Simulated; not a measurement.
**The series with 5 electrons, B to Md⁹⁶⁺**

Aim: how levels and radii change as the nucleus grows at a fixed number of electrons, all in [He] 2s2 2p1.

Program: a radial shooting solver on a logarithmic mesh, Libxc functionals. Level of theory: scalar-relativistic Kohn-Sham, r2SCAN, spin-polarised, spherical densities, finite nucleus; open shells are filled with parallel spins first. These are calculated values, not measurements, unless marked.

## 1. Starting point

| Item | Value |
| --- | --- |
| electrons | 5 |
| ions | B, Al⁸⁺, Sc¹⁶⁺, Cu²⁴⁺, Rb³²⁺, Rh⁴⁰⁺, I⁴⁸⁺, Pm⁵⁶⁺, Tm⁶⁴⁺, Ir⁷²⁺, At⁸⁰⁺, Np⁸⁸⁺, Md⁹⁶⁺ |
| configuration | [He] 2s2 2p1 |

The outer shells:

[He] 2s2 2p1
```
[He] core
2s [↑↓]
2p [↑ ][  ][  ]
```

## 2. B

Input:

```text
Z 5
configuration [He] 2s2 2p1
relativity scalar-relativistic
functional r2scan,r2scan
spin polarised
nucleus finite rms 2.406 fm
c 137.035999084
```

## 3. Al⁸⁺

Input:

```text
Z 13
configuration [He] 2s2 2p1 3s0 3p0
relativity scalar-relativistic
functional r2scan,r2scan
spin polarised
nucleus finite rms 3.061 fm
c 137.035999084
```

## 4. Sc¹⁶⁺

Input:

```text
Z 21
configuration [He] 2s2 2p1 3s0 3p0
relativity scalar-relativistic
functional r2scan,r2scan
spin polarised
nucleus finite rms 3.5459 fm
c 137.035999084
```

## 5. Cu²⁴⁺

Input:

```text
Z 29
configuration [He] 2s2 2p1 3s0 3p0
relativity scalar-relativistic
functional r2scan,r2scan
spin polarised
nucleus finite rms 3.8823 fm
c 137.035999084
```

## 6. Rb³²⁺

Input:

```text
Z 37
configuration [He] 2s2 2p1 3s0 3p0
relativity scalar-relativistic
functional r2scan,r2scan
spin polarised
nucleus finite rms 4.2036 fm
c 137.035999084
```

## 7. Rh⁴⁰⁺

Input:

```text
Z 45
configuration [He] 2s2 2p1 3s0 3p0
relativity scalar-relativistic
functional r2scan,r2scan
spin polarised
nucleus finite rms 4.4945 fm
c 137.035999084
```

## 8. I⁴⁸⁺

Input:

```text
Z 53
configuration [He] 2s2 2p1 3s0 3p0
relativity scalar-relativistic
functional r2scan,r2scan
spin polarised
nucleus finite rms 4.75 fm
c 137.035999084
```

## 9. Pm⁵⁶⁺

Input:

```text
Z 61
configuration [He] 2s2 2p1 3s0 3p0
relativity scalar-relativistic
functional r2scan,r2scan
spin polarised
nucleus finite rms 4.962 fm
c 137.035999084
```

## 10. Tm⁶⁴⁺

Input:

```text
Z 69
configuration [He] 2s2 2p1 3s0 3p0
relativity scalar-relativistic
functional r2scan,r2scan
spin polarised
nucleus finite rms 5.2256 fm
c 137.035999084
```

## 11. Ir⁷²⁺

Input:

```text
Z 77
configuration [He] 2s2 2p1 3s0 3p0
relativity scalar-relativistic
functional r2scan,r2scan
spin polarised
nucleus finite rms 5.4032 fm
c 137.035999084
```

## 12. At⁸⁰⁺

Input:

```text
Z 85
configuration [He] 2s2 2p1 3s0 3p0
relativity scalar-relativistic
functional r2scan,r2scan
spin polarised
nucleus finite rms 5.5391 fm
c 137.035999084
```

## 13. Np⁸⁸⁺

Input:

```text
Z 93
configuration [He] 2s2 2p1 3s0 3p0
relativity scalar-relativistic
functional r2scan,r2scan
spin polarised
nucleus finite rms 5.7436 fm
c 137.035999084
```

## 14. Md⁹⁶⁺

Input:

```text
Z 101
configuration [He] 2s2 2p1 3s0 3p0
relativity scalar-relativistic
functional r2scan,r2scan
spin polarised
nucleus finite rms 5.8921 fm
c 137.035999084
```

Before running it: what results should come out? Wanted: for each run, ion; E; ε(1s down); ε(2s up); ε(2s down); ε(2p up); ε(2p down, empty); <r>(2p up).

**Answer**, as computed:

```csv
ion,E (hartree),ε(1s down) (eV),ε(2s up) (eV),ε(2s down) (eV),ε(2p up) (eV),"ε(2p down, empty) (eV)",<r>(2p up) (bohr)
B,-24.62923,-183.50,-10.517,-8.841,-4.029,-2.579,2.242
Al⁸⁺,-204.24204,-1820.7,-339.38,-332.14,-308.01,-299.54,0.4737
Sc¹⁶⁺,-562.26993,-5223.5,-1110.6,-1098.0,-1051.1,-1035.5,0.2680
Cu²⁴⁺,-1102.55074,-10427.0,-2334.3,-2316.3,-2236.4,-2213.7,0.1865
Rb³²⁺,-1831.10652,-17489.3,-4028.1,-4004.4,-3871.0,-3841.1,0.1426
Rh⁴⁰⁺,-2756.44421,-26493,-6217.1,-6187.6,-5964.5,-5927.5,0.1150
I⁴⁸⁺,-3890.06745,-37550,-8936.1,-8900.6,-8529.5,-8485.3,0.09608
Pm⁵⁶⁺,-5247.2450,-50810,-12231.7,-12189.8,-11581.4,-11530.0,0.08219
Tm⁶⁴⁺,-6848.1167,-66471,-16166.1,-16117.4,-15138.6,-15079.9,0.07154
Ir⁷²⁺,-8719.5179,-84795,-20823,-20767,-19222.8,-19156.7,0.06309
At⁸⁰⁺,-10897.5841,-106138,-26318,-26254,-23859,-23786,0.05621
Np⁸⁸⁺,-13431.6087,-130984,-32809,-32736,-29077,-28996,0.05047
Md⁹⁶⁺,-16391.7309,-160022,-40527,-40445,-34911,-34822,0.04560
```

**Reading.** Between B and Md⁹⁶⁺, 2p up binds 8665 times more strongly and its mean radius falls by a factor 49.2. The order of these tabulated levels, which need not hold every outer shell, does not change along the series. The configuration is held, so it need not be the ground state of every ion.

Time and hardware: 13 timed runs behind this took 0.07 to 0.12 s of wall time each (median 0.08 s), on one thread (processor not recorded).
